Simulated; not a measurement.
# CrPbO3: a trial structure relaxed, part 2 of 3

Where does CrPbO3 go from the start given, structure listed in a database for this formula (Pm-3m, No. 221)?

DFT PBE, scalar-relativistic, plane waves, PAW. The steps go on from the part before.

### Step 3. Rough relaxation on the coarse mesh

Contents of input.yaml:

```yaml
crystal:
  lattice:
    - [3.917057, 0.0, 0.0]
    - [0.0, 3.917057, 0.0]
    - [0.0, 0.0, 3.917057]
  atoms:
    - { symbol: Cr, position: [0.0, 0.0, 0.0], spin: 1.91 }
    - { symbol: Pb, position: [0.5, 0.5, 0.5] }
    - { symbol: O, position: [0.0, 0.0, 0.5] }
    - { symbol: O, position: [0.0, 0.5, 0.0] }
    - { symbol: O, position: [0.5, 0.0, 0.0] }
basis:
  ecutwfc: 420
kpoints:
  mp_grid: { grid: [4, 4, 4] }
hamiltonian:
  xc: pbe
scf:
  occupations: { method: gaussian, width: 0.1 }
  lower_state_search: "off"
output:
  forces: true
  stress: true
  eigenvalues: true
  populations: true
magnetization:
  spin_polarized: true
relax:
  adjacent_minimum: "off"
  f_tol: 0.04
  max_steps: 70
  cell: { stress_tol: 0.4 }
```

Started as:

```bash
$ dft run input.yaml --threads 1 --pin off --max-ram 2560MiB --backend cpu --events-out ev --progress --plain --runs-dir out
```

Output:

```text
Warning: RAYON_NUM_THREADS=1 ignored (pool sized by the plan → 1); use --threads N
Engine: dft, aarch64-unknown-linux-gnu
Pseudopotentials: kind: paw
Pseudopotential: Cr, paw, valence charge 14, recommended cutoff 420 eV (normal), Cr.paw
Pseudopotential: Pb, paw, valence charge 14, recommended cutoff 420 eV (normal), Pb.paw
Pseudopotential: O, paw, valence charge 6, recommended cutoff 420 eV (normal), O.paw
Functional definition: PBE
  parameter kappa = 0.804
  parameter beta = 0.06672455060314922
  exchange = pbe_x(kappa = kappa, mu = beta*pi^2/3)
  correlation = pbe_c(beta = beta)
Crystal: 5 atoms, lattice volume = 60.101 Å³
Basis set: ecut = 420 eV, 1189 PW (Γ), exchange–correlation on 54×54×54 points (8 copies of the dense FFT grid, shifted against one another)
Bands: 29, of which v1, the nominal top of the filled ones, is band 23 counted from 1 (22 counted from 0)
Symmetry: 48 space group operations
Space group: Pm-3m (ITA 221), of the structure as read, at distance tolerance 3.9e-5 Å
Magnetic group: BNS 221.92 (UNI 1594), of the structure as read, at distance tolerance 3.9e-5 Å
k-points: 10 of 64
Non-local potential: Cr, projectors of the file, l = 0: 3, l = 1: 2, l = 2: 3, l = 3: 1
Non-local potential: Pb, projectors of the file, l = 0: 2, l = 1: 2, l = 2: 2, l = 3: 2
Non-local potential: O, projectors of the file, l = 0: 2, l = 1: 2, l = 2: 1
PAW form: soft (Blöchl's): semilocal exchange-correlation on the pseudo side does not see the compensation charge
PAW one-centre angular grid: Cr, 590 points (default); XC on 64 Gauss nodes
PAW one-centre angular grid: Pb, 590 points (default); XC on 64 Gauss nodes
PAW one-centre angular grid: O, 110 points (default); XC on 64 Gauss nodes
Initial density: superposition of atomic densities (chi_scale 0.1, normalization cell, long waves kept (reshape's long-wave potential 0.00 eV rms))
Starting moments: Σ|m| = 1.91 μB on 1 of 5 sites
Initial wavefunctions: pseudopotential atomic-orbital guess
Functional: x = pbe(κ = 0.804, μ = 0.2195149727645171), c = pbe(β = 0.06672455060314922)
SCF iter   1: F=—  HF=-16986.543533 eV  |F-HF|=—  |Δ(HF+E_count)|=         —  Δρ=4.09e-2 (↑4.09e-2 ↓3.45e-2)  dr2=3.20e0  dr2_m=1.07e-1  M=1.883 μB ∫|m|=1.983 μB  β_m=1.00  ethr=3.10e-3  ⟨swp⟩=6.0  Hψ=2190  notcnv=0
preconditioner: auto → Resta (q_TF=auto, 2.609 Å⁻¹)  ε∞=6.8  [insulator: Δε(μ)=0.127 eV  Ē_g=12.297 eV  σ=0.100 eV  W_gap=0.53  n_scr=18 (ndim 8)  ℏωp=29.5 eV  f_vac=0.000  D(μ)=5.57/eV (n_scr^D=80)  ε∞_Penn≈6.8]
spin=Collinear: Resta preconditioning applied to the charge; magnetization (m = ρ↑ − ρ↓) channel mixes plain (no charge-response kernel on spin).
SCF iter   2: F=—  HF=-16986.448273 eV  |F-HF|=—  |Δ(HF+E_count)|=   9.53e-2  Δρ=2.42e-2 (↑2.42e-2 ↓1.62e-2)  dr2=6.89e-1  dr2_m=5.57e-2  M=1.986 μB ∫|m|=2.188 μB  β_m=1.00  ethr=3.10e-3  ⟨swp⟩=2.8  Hψ=1187  notcnv=0  defer=22
preconditioner: auto → Kerker (q_TF=auto, 2.609 Å⁻¹)  [metal: Δε(μ)=0.039 eV  Ē_g=11.898 eV  σ=0.100 eV  W_gap=0.21  n_scr=18 (ndim 8)  ℏωp=29.5 eV  f_vac=0.000  D(μ)=5.41/eV (n_scr^D=80)]
spin=Collinear: Kerker preconditioning applied to the charge; magnetization (m = ρ↑ − ρ↓) channel mixes plain (no charge-response kernel on spin).
SCF iter   3: F=—  HF=-16986.441327 eV  |F-HF|=—  |Δ(HF+E_count)|=   6.95e-3  Δρ=1.49e-2 (↑1.49e-2 ↓1.30e-2)  dr2=4.16e-1  dr2_m=3.45e-3  M=2.000 μB ∫|m|=2.180 μB  β_m=0.30  ethr=1.50e-3  ⟨swp⟩=1.9  Hψ=712  notcnv=0  defer=22
SCF iter   4: F=—  HF=-16986.478641 eV  |F-HF|=—  |Δ(HF+E_count)|=   3.73e-2  Δρ=8.01e-3 (↑8.01e-3 ↓7.22e-3)  dr2=1.19e-1  dr2_m=2.03e-3  M=2.000 μB ∫|m|=2.188 μB  β_m=1.00  ethr=9.04e-4  ⟨swp⟩=2.3  Hψ=975  notcnv=0  defer=22
SCF iter   5: F=—  HF=-16986.486895 eV  |F-HF|=—  |Δ(HF+E_count)|=   8.25e-3  Δρ=4.94e-3 (↑4.94e-3 ↓3.83e-3)  dr2=3.33e-2  dr2_m=4.59e-4  M=2.000 μB ∫|m|=2.169 μB  β_m=0.30  ethr=2.58e-4  ⟨swp⟩=2.8  Hψ=1096  notcnv=0  defer=21
SCF iter   6: F=—  HF=-16986.499169 eV  |F-HF|=—  |Δ(HF+E_count)|=   1.23e-2  Δρ=4.02e-3 (↑4.02e-3 ↓2.46e-3)  dr2=2.89e-2  dr2_m=5.94e-4  M=2.000 μB ∫|m|=2.187 μB  β_m=1.00  ethr=7.24e-5  ⟨swp⟩=2.1  Hψ=1084  notcnv=0  defer=21
SCF iter   7: F=—  HF=-16986.503863 eV  |F-HF|=—  |Δ(HF+E_count)|=   4.69e-3  Δρ=1.12e-3 (↑1.12e-3 ↓8.37e-4)  dr2=2.77e-3  dr2_m=4.70e-5  M=2.000 μB ∫|m|=2.183 μB  β_m=1.00  ethr=6.28e-5  ⟨swp⟩=1.9  Hψ=686  notcnv=0  defer=21
SCF iter   8: F=—  HF=-16986.507324 eV  |F-HF|=—  |Δ(HF+E_count)|=   3.46e-3  Δρ=3.31e-4 (↑3.31e-4 ↓3.15e-4)  dr2=9.76e-5  dr2_m=9.60e-6  M=2.000 μB ∫|m|=2.181 μB  β_m=0.30  ethr=6.02e-6  ⟨swp⟩=1.8  Hψ=759  notcnv=0  defer=21
Mixer restart at iter 8: flushing history
spin-set hold released at iteration 8 (site moments contracting): the magnetisation degrees of freedom join the quasi-Newton model from the next iteration; the mixer history was flushed
SCF iter   9: F=—  HF=-16986.509223 eV  |F-HF|=—  |Δ(HF+E_count)|=   1.90e-3  Δρ=2.87e-4 (↑2.87e-4 ↓2.52e-4)  dr2=5.28e-5  dr2_m=1.43e-5  M=2.000 μB ∫|m|=2.182 μB  β_m=0.65  ethr=2.12e-7  ⟨swp⟩=2.0  Hψ=974  notcnv=0  defer=21
SCF iter  10: F=—  HF=-16986.511278 eV  |F-HF|=—  |Δ(HF+E_count)|=   2.05e-3  Δρ=2.36e-4 (↑1.18e-4 ↓2.36e-4)  dr2=5.26e-5  dr2_m=7.37e-6  M=2.000 μB ∫|m|=2.183 μB  β_m=0.71  ethr=1.15e-7  ⟨swp⟩=2.0  Hψ=1022  notcnv=0  defer=21
SCF iter  11: F=—  HF=-16986.510474 eV  |F-HF|=—  |Δ(HF+E_count)|=   8.04e-4  Δρ=2.82e-4 (↑2.82e-4 ↓6.67e-5)  dr2=6.31e-5  dr2_m=7.88e-6  M=2.000 μB ∫|m|=2.185 μB  β_m=0.71  ethr=1.14e-7  ⟨swp⟩=2.0  Hψ=1017  notcnv=0  defer=21
SCF iter  12: F=—  HF=-16986.510468 eV  |F-HF|=—  |Δ(HF+E_count)|=   5.90e-6  Δρ=4.44e-5 (↑4.27e-5 ↓4.44e-5)  dr2=5.54e-7  dr2_m=7.87e-7  M=2.000 μB ∫|m|=2.185 μB  β_m=0.81  ethr=1.14e-7  ⟨swp⟩=2.0  Hψ=750  notcnv=0  defer=21
SCF iter  13: F=—  HF=-16986.510469 eV  |F-HF|=—  |Δ(HF+E_count)|=   5.49e-7  Δρ=3.02e-5 (↑3.02e-5 ↓1.03e-5)  dr2=8.45e-7  dr2_m=6.63e-8  M=2.000 μB ∫|m|=2.185 μB  β_m=0.90  ethr=1.20e-9  ⟨swp⟩=2.4  Hψ=1003  notcnv=0  defer=21
SCF iter  14: F=-16986.510469 eV  HF=-16986.510469 eV  |F-HF|=3.46e-10  |Δ(HF+E_count)|=   6.01e-8  Δρ=3.80e-6 (↑2.50e-6 ↓3.80e-6)  dr2=4.57e-9  dr2_m=4.02e-9  M=2.000 μB ∫|m|=2.185 μB  ethr=2.17e-10  ⟨swp⟩=6.0  Hψ=2235  notcnv=0
the search or the solves at the SCF's close seem to have found levels that the self-consistency loop had missed (the run counts 1). By its estimate they hold under 1e-12 electrons; where the run keeps them, the occupations were computed again with them
SCF 1 converged in 14 iterations: F = -16986.510469 eV  dr2 = 4.57e-9
relax step   1: F+E_penalty+E_count = -16986.51046857 eV  Δ(F+E_penalty+E_count) = +0.000e0 eV  max|allowed force component| = 1.703e-28 eV/Å  Δτ_max = 0.0000 Å  P = -4.782 GPa  Ω = 60.101 Å³  (14 SCF iters, dr2 threshold 1.00e-7 eV, accepted)
Crystal: 5 atoms, lattice volume = 58.653 Å³
Initial density: handed on by an earlier stage of this run
Starting moments: Σ|m| = 1.91 μB on 1 of 5 sites; this step starts from the density that it was given
Initial wavefunctions: those handed on with the density
iter 1 solved again at ethr=2.45e-5 eV; its pass at ethr=3.10e-3 eV (dr2=1.13e-2 eV) is discarded
SCF iter   1: F=—  HF=-16986.542638 eV  |F-HF|=—  |Δ(HF+E_count)|=         —  Δρ=2.98e-3 (↑2.98e-3 ↓1.76e-3)  dr2=1.12e-2  dr2_m=4.16e-4  M=2.000 μB ∫|m|=2.167 μB  β_m=0.30  ethr=2.45e-5  ⟨swp⟩=1.0  Hψ=3038  notcnv=0
preconditioner: auto → Kerker (q_TF=auto, 2.620 Å⁻¹)  [metal: Δε(μ)=0.044 eV  Ē_g=12.291 eV  σ=0.100 eV  W_gap=0.24  n_scr=18 (ndim 8)  ℏωp=29.9 eV  f_vac=0.000  D(μ)=4.29/eV (n_scr^D=56)]
spin=Collinear: Kerker preconditioning applied to the charge; magnetization (m = ρ↑ − ρ↓) channel mixes plain (no charge-response kernel on spin).
SCF iter   2: F=—  HF=-16986.541223 eV  |F-HF|=—  |Δ(HF+E_count)|=   1.41e-3  Δρ=9.13e-4 (↑7.08e-4 ↓9.13e-4)  dr2=1.02e-3  dr2_m=7.24e-5  M=2.000 μB ∫|m|=2.172 μB  β_m=0.30  ethr=2.43e-5  ⟨swp⟩=1.8  Hψ=717  notcnv=0
SCF iter   3: F=—  HF=-16986.541175 eV  |F-HF|=—  |Δ(HF+E_count)|=   4.85e-5  Δρ=5.76e-4 (↑5.76e-4 ↓5.61e-4)  dr2=3.41e-4  dr2_m=7.21e-5  M=2.000 μB ∫|m|=2.170 μB  β_m=0.49  ethr=2.21e-6  ⟨swp⟩=1.6  Hψ=658  notcnv=0
SCF iter   4: F=—  HF=-16986.541244 eV  |F-HF|=—  |Δ(HF+E_count)|=   6.93e-5  Δρ=2.74e-4 (↑2.39e-4 ↓2.74e-4)  dr2=8.20e-5  dr2_m=1.57e-5  M=2.000 μB ∫|m|=2.168 μB  β_m=0.63  ethr=7.41e-7  ⟨swp⟩=2.6  Hψ=929  notcnv=0
SCF iter   5: F=—  HF=-16986.541268 eV  |F-HF|=—  |Δ(HF+E_count)|=   2.44e-5  Δρ=6.58e-5 (↑6.58e-5 ↓4.12e-5)  dr2=5.79e-6  dr2_m=5.06e-7  M=2.000 μB ∫|m|=2.166 μB  β_m=0.82  ethr=1.78e-7  ⟨swp⟩=2.4  Hψ=905  notcnv=0
SCF iter   6: F=-16986.541271 eV  HF=-16986.541271 eV  |F-HF|=9.93e-8  |Δ(HF+E_count)|=   2.36e-6  Δρ=1.24e-5 (↑1.24e-5 ↓9.77e-6)  dr2=2.26e-7  dr2_m=8.59e-9  M=2.000 μB ∫|m|=2.166 μB  ethr=1.09e-9  ⟨swp⟩=4.5  Hψ=2543  notcnv=0
SCF 2 converged in 6 iterations: F = -16986.541271 eV  dr2 = 2.26e-7
relax step   2: F+E_penalty+E_count = -16986.54127073 eV  Δ(F+E_penalty+E_count) = -3.080e-2 eV  max|allowed force component| = 1.068e-29 eV/Å  Δτ_max = 0.0000 Å  P = -0.625 GPa  Ω = 58.653 Å³  energy of the carried Pulay correction = +5.963e-3 eV  (6 SCF iters, dr2 threshold 5.00e-7 eV, accepted)
Crystal: 5 atoms, lattice volume = 58.441 Å³
iter 1 solved again at ethr=5.76e-7 eV; its pass at ethr=3.10e-3 eV (dr2=2.65e-4 eV) is discarded
SCF iter   1: F=—  HF=-16986.542580 eV  |F-HF|=—  |Δ(HF+E_count)|=         —  Δρ=4.49e-4 (↑4.49e-4 ↓2.66e-4)  dr2=2.53e-4  dr2_m=9.27e-6  M=2.000 μB ∫|m|=2.164 μB  β_m=0.30  ethr=5.76e-7  ⟨swp⟩=2.1  Hψ=2793  notcnv=0
preconditioner: auto → Kerker (q_TF=auto, 2.622 Å⁻¹)  [metal: Δε(μ)=0.058 eV  Ē_g=12.298 eV  σ=0.100 eV  W_gap=0.31  n_scr=18 (ndim 8)  ℏωp=29.9 eV  f_vac=0.000  D(μ)=4.22/eV (n_scr^D=32)]
spin=Collinear: Kerker preconditioning applied to the charge; magnetization (m = ρ↑ − ρ↓) channel mixes plain (no charge-response kernel on spin).
SCF iter   2: F=—  HF=-16986.542548 eV  |F-HF|=—  |Δ(HF+E_count)|=   3.17e-5  Δρ=1.38e-4 (↑1.09e-4 ↓1.38e-4)  dr2=2.50e-5  dr2_m=1.68e-6  M=2.000 μB ∫|m|=2.164 μB  β_m=0.30  ethr=5.51e-7  ⟨swp⟩=1.6  Hψ=695  notcnv=0
SCF iter   3: F=—  HF=-16986.542547 eV  |F-HF|=—  |Δ(HF+E_count)|=   1.05e-6  Δρ=8.92e-5 (↑8.92e-5 ↓8.52e-5)  dr2=8.94e-6  dr2_m=1.64e-6  M=2.000 μB ∫|m|=2.164 μB  β_m=0.50  ethr=5.44e-8  ⟨swp⟩=1.6  Hψ=654  notcnv=0
SCF iter   4: F=—  HF=-16986.542549 eV  |F-HF|=—  |Δ(HF+E_count)|=   1.86e-6  Δρ=4.26e-5 (↑3.78e-5 ↓4.26e-5)  dr2=2.39e-6  dr2_m=3.52e-7  M=2.000 μB ∫|m|=2.164 μB  β_m=0.64  ethr=1.94e-8  ⟨swp⟩=2.5  Hψ=927  notcnv=0
SCF iter   5: F=-16986.542550 eV  HF=-16986.542550 eV  |F-HF|=3.08e-8  |Δ(HF+E_count)|=   6.60e-7  Δρ=1.08e-5 (↑1.08e-5 ↓6.87e-6)  dr2=1.77e-7  dr2_m=1.18e-8  M=2.000 μB ∫|m|=2.163 μB  ethr=1.09e-9  ⟨swp⟩=3.6  Hψ=2261  notcnv=0
SCF 3 converged in 5 iterations: F = -16986.542550 eV  dr2 = 1.77e-7
relax step   3: F+E_penalty+E_count = -16986.54254959 eV  Δ(F+E_penalty+E_count) = -1.279e-3 eV  max|allowed force component| = 1.654e-29 eV/Å  Δτ_max = 0.0000 Å  P = +0.029 GPa  Ω = 58.441 Å³  energy of the carried Pulay correction = +6.847e-3 eV  (5 SCF iters, dr2 threshold 5.00e-7 eV, accepted)
Initial wavefunctions: pseudopotential atomic-orbital guess (no wavefunctions were taken with the density)
iter 1 solved again at ethr=9.29e-8 eV; its pass at ethr=3.10e-3 eV (dr2=4.28e-5 eV) is discarded
SCF iter   1: F=—  HF=-16986.536029 eV  |F-HF|=—  |Δ(HF+E_count)|=         —  Δρ=1.23e-4 (↑1.21e-4 ↓1.23e-4)  dr2=5.33e-6  dr2_m=3.46e-8  M=2.000 μB ∫|m|=2.163 μB  β_m=0.30  ethr=9.29e-8  ⟨swp⟩=3.8  Hψ=3932  notcnv=0
preconditioner: auto → Kerker (q_TF=auto, 2.622 Å⁻¹)  [metal: Δε(μ)=0.061 eV  Ē_g=12.295 eV  σ=0.100 eV  W_gap=0.33  n_scr=18 (ndim 8)  ℏωp=29.9 eV  f_vac=0.000  D(μ)=4.20/eV (n_scr^D=32)]
spin=Collinear: Kerker preconditioning applied to the charge; magnetization (m = ρ↑ − ρ↓) channel mixes plain (no charge-response kernel on spin).
SCF iter   2: F=—  HF=-16986.536035 eV  |F-HF|=—  |Δ(HF+E_count)|=   5.88e-6  Δρ=8.32e-5 (↑8.32e-5 ↓8.21e-5)  dr2=2.36e-6  dr2_m=2.92e-8  M=2.000 μB ∫|m|=2.163 μB  β_m=0.49  ethr=1.16e-8  ⟨swp⟩=2.4  Hψ=814  notcnv=0
SCF iter   3: F=—  HF=-16986.536044 eV  |F-HF|=—  |Δ(HF+E_count)|=   9.55e-6  Δρ=4.24e-5 (↑4.24e-5 ↓3.98e-5)  dr2=1.15e-6  dr2_m=1.02e-8  M=2.000 μB ∫|m|=2.163 μB  β_m=0.53  ethr=5.14e-9  ⟨swp⟩=2.5  Hψ=1011  notcnv=0
SCF iter   4: F=—  HF=-16986.536045 eV  |F-HF|=—  |Δ(HF+E_count)|=   8.22e-7  Δρ=1.01e-5 (↑1.01e-5 ↓9.34e-6)  dr2=9.09e-8  dr2_m=1.51e-9  M=2.000 μB ∫|m|=2.163 μB  β_m=0.62  ethr=2.51e-9  ⟨swp⟩=2.5  Hψ=1029  notcnv=0
SCF iter   5: F=—  HF=-16986.536045 eV  |F-HF|=—  |Δ(HF+E_count)|=   8.15e-8  Δρ=2.33e-6 (↑1.67e-6 ↓2.33e-6)  dr2=1.68e-8  dr2_m=2.46e-10  M=2.000 μB ∫|m|=2.163 μB  β_m=0.81  ethr=1.98e-10  ⟨swp⟩=2.0  Hψ=777  notcnv=0
SCF iter   6: F=-16986.536045 eV  HF=-16986.536045 eV  |F-HF|=9.82e-10  |Δ(HF+E_count)|=   1.91e-9  Δρ=1.15e-6 (↑1.15e-6 ↓7.46e-7)  dr2=1.81e-9  dr2_m=3.04e-11  M=2.000 μB ∫|m|=2.163 μB  ethr=6.96e-12  ⟨swp⟩=3.7  Hψ=2162  notcnv=0
SCF 4 converged in 6 iterations: F = -16986.536045 eV  dr2 = 1.81e-9
relax step   4: F+E_penalty+E_count = -16986.53604536 eV  Δ(F+E_penalty+E_count) = +6.504e-3 eV  max|allowed force component| = 7.967e-30 eV/Å  Δτ_max = 0.0000 Å  P = -0.143 GPa  Ω = 58.441 Å³  stress off target by 1.43e-1 GPa  SCF on the basis re-selected at this cell (its energy is not comparable with the rows above)  (6 SCF iters)
basis re-selected at this cell: Δ(F+E_penalty+E_count) = +6.504e-3 eV, ΔP = -0.172 GPa vs the last step (what re-selecting the basis moved, of the pressure what is left beyond the Pulay correction that the steps carried, after the strain that the cell walked since its last selection, with what the two solves' SCF thresholds leave and, on support functions, any second-order correction that the steps lacked; it is no measure of the basis error at this ecutwfc). This SCF's stress stands 1.43e-1 GPa from its target on what of the cell is left free (relax.cell.stress_tol is 4.00e-1 GPa) and its largest allowed force component is 7.97e-30 eV/Å (relax.f_tol is 4.00e-2 eV/Å): within both
SCF converged after 6 iterations
Magnetization: 2.0000 μB (24.0000 up, 22.0000 down)
Absolute magnetization: 2.1620 μB (∫|ρ↑−ρ↓|, with the PAW one-centre terms)
Spin contamination: 0.0726 ħ² per cell (⟨S²⟩ above its minimum at these occupations)
Per-site moments (μB) at R_I (Å): [(1.6928895162601167, 0.8003865808981688), (-0.009619262660786108, 1.1319175578476208), (-0.014930037661089737, 0.8003865808981688), (-0.01493003766108995, 0.8003865808981688), (-0.01493003766108988, 0.8003865808981688)]
Free energy (F): -16986.536045 eV
Harris-Foulkes:  -16986.536045 eV  (|F-HF|=9.82e-10)
Internal energy: -16986.515039 eV  (E = F + TS)
E sigma→0 (E₀):  -16986.525542 eV
Entropy (-TS):   -0.021006 eV (-4.201 meV/atom)
Fermi energy:    11.991198 eV
--- Per-component energies (eV) ---
  E_band       = -207.980991
  E_kinetic    = 1149.354057
  E_local      = -3281.221668  (includes V_loc(G=0)·N_el)
  E_nonlocal   = 571.013310
  E_hartree    = 1307.260745
  E_xc         = -582.024827
  E_vxc        = -593.095906  (∫ρ·V_xc dr)
  E_paw        = -12067.793350  (= ΣΔE_a)
  E_vpaw       = -668.561429  (= ΣTr[D̂ρ^β])
  E_aug_tail   = 0.007978  (compensation charges beyond the density's cutoff)
  E_ewald      = -4083.111285
  E_smearing   = -0.021006  (= −TS)
  E_closure    = 0.000000  (closes the sum)
  Σ components = -16986.536045   (vs F -16986.536045, Δ=0.00e0)
--- Forces (eV/Å), atoms counted from 1 ---
  atom   1  Cr     0.00000000     0.00000000    -0.00000000
  atom   2  Pb    -0.00000000    -0.00000000     0.00000000
  atom   3  O      0.00000000     0.00000000     0.00000000
  atom   4  O      0.00000000     0.00000000    -0.00000000
  atom   5  O     -0.00000000    -0.00000000     0.00000000
  max |Σ_I F_I| component: 3.09e-30 eV/Å
--- Stress (GPa, compression-positive) ---
       -0.143220       0.000000       0.000000
        0.000000      -0.143220      -0.000000
        0.000000      -0.000000      -0.143220
  P = ⅓ Tr σ = -0.1432 GPa (-1.432 kbar)
--- Band table (eV; the first three rows and the last of 20) ---
  k-point 0 ↑: bands = ["-61.6252", "-32.9271", "-32.9271", "-32.9271", "-7.2012", "-5.7525", "-5.7525", "-4.1518", "-4.1518", "-4.1518", "-4.0244", "-4.0244", "5.5957", "6.7764", "6.7764", "6.7764", "9.6792", "9.6792", "9.6792", "10.0842", "10.0842", "10.0842", "10.1643", "10.1643", "10.1643", "12.3749", "12.3749", "19.2847", "19.2847"]
  k-point 1 ↑: bands = ["-61.6252", "-32.9321", "-32.9268", "-32.9268", "-6.9299", "-5.7697", "-5.6555", "-4.1801", "-4.1801", "-4.1496", "-4.1398", "-4.0190", "4.5496", "6.8380", "7.0194", "7.0194", "8.6319", "8.6319", "9.5677", "9.9776", "10.0485", "10.0485", "10.1631", "11.3952", "11.3952", "12.3749", "13.8510", "16.5633", "18.6198"]
  k-point 2 ↑: bands = ["-61.6251", "-32.9372", "-32.9265", "-32.9265", "-6.5621", "-5.8773", "-5.5413", "-4.2725", "-4.2080", "-4.2080", "-4.1474", "-4.0168", "4.0872", "5.9152", "7.4915", "7.4915", "7.8328", "7.8328", "9.4616", "10.1618", "10.1691", "10.1691", "11.3908", "12.0084", "12.0084", "12.3748", "14.1192", "14.9157", "18.0156"]
  k-point 9 ↓: bands = ["-59.4590", "-30.8279", "-30.8279", "-30.8279", "-5.8659", "-5.8659", "-5.8659", "-4.1057", "-4.1057", "-3.8067", "-3.8067", "-3.8067", "5.4878", "5.7062", "5.7062", "5.7062", "5.8276", "6.5553", "6.5553", "10.8512", "10.8512", "10.8512", "14.1750", "14.1750", "14.1750", "17.3425", "17.3425", "18.3867", "18.3867"]
--- Relaxed structure (3 steps of the walk, 3 accepted, 1 SCFs on fresh bases) ---
  F+E_penalty+E_count = -16986.53604536 eV   max|allowed force component| = 7.967e-30 eV/Å   (the final SCF, on the basis selected at the relaxed cell)
  cell:  # Å, volume = 58.4410 Å³
    - [3.880662210415364, 1.2919780043597707e-33, -3.851859888774472e-34]
    - [1.2919780043597707e-33, 3.880662210415364, 0.0]
    - [1.2839532962581572e-34, 1.6049416203226965e-35, 3.880662210415364]
  atoms:
    - { symbol: Cr, position: [7.784898403636485e-36, 1.2804109216325771e-37, -7.68246552983459e-37] }
    - { symbol: Pb, position: [0.5, 0.5, 0.5] }
    - { symbol: O, position: [7.784898403635551e-36, 2.560821843175718e-37, 0.5] }
    - { symbol: O, position: [7.784898403651398e-36, 0.5, -7.682465529843907e-37] }
    - { symbol: O, position: [0.5, 1.2804109216232498e-37, -7.682465529871854e-37] }
--- Löwdin populations: 5 sites ---
  site symbol       q [e]    m [muB]
     0     Cr     12.7335     1.9650
     1     Pb     13.0194     0.0381
     2      O      6.6854    -0.0111
     3      O      6.6854    -0.0111
     4      O      6.6854    -0.0111
  spilling = 0.004152 (of n_electrons = 46.000000)
```

It took 12 s on 1 thread of Arm Neoverse V1, shared host; peak memory 0.33 GiB.

Step by step:

| step | energy from step 1 (eV/cell) | largest force component (eV/Å) | pressure (GPa) | volume (Å³) |
| --- | --- | --- | --- | --- |
| 1 | 0.0000 | 0.0000 | -4.78 | 60.10 |
| 2 | -0.0308 | 0.0000 | -0.62 | 58.65 |
| 3 | -0.0321 | 0.0000 | 0.03 | 58.44 |
| 4 | -0.0256 | 0.0000 | -0.14 | 58.44 |

Step 1 is the start. Step 4 repeats the geometry before it on a plane-wave basis chosen anew for that cell, so its energy need not be comparable with the rows above.

|  | before | after | change |
| --- | --- | --- | --- |
| a (Å) | 3.917 | 3.881 | -0.9 % |
| b (Å) | 3.917 | 3.881 | -0.9 % |
| c (Å) | 3.917 | 3.881 | -0.9 % |
| volume (Å³/atom) | 12.02 | 11.69 | -2.8 % |
| shortest distance (Å) | 1.959 | 1.940 | -0.9 % |
| space group (0.01 Å) | Pm-3m | Pm-3m | same |

Forces and stress were held to the start's 48 operations: a distortion of lower symmetry was not tested.

By site:

| atom | moment in the atom's sphere (μB) | Löwdin electrons |
| --- | --- | --- |
| Cr1 | 1.69 | 12.73 |
| Pb2 | -0.01 | 13.02 |
| O3 | -0.01 | 6.69 |
| O4 | -0.01 | 6.69 |
| O5 | -0.01 | 6.69 |

The Löwdin counts miss 0.19 of the 46 electrons, which the atomic orbitals do not span, so they are no charges.

[end of part 2 of 3]
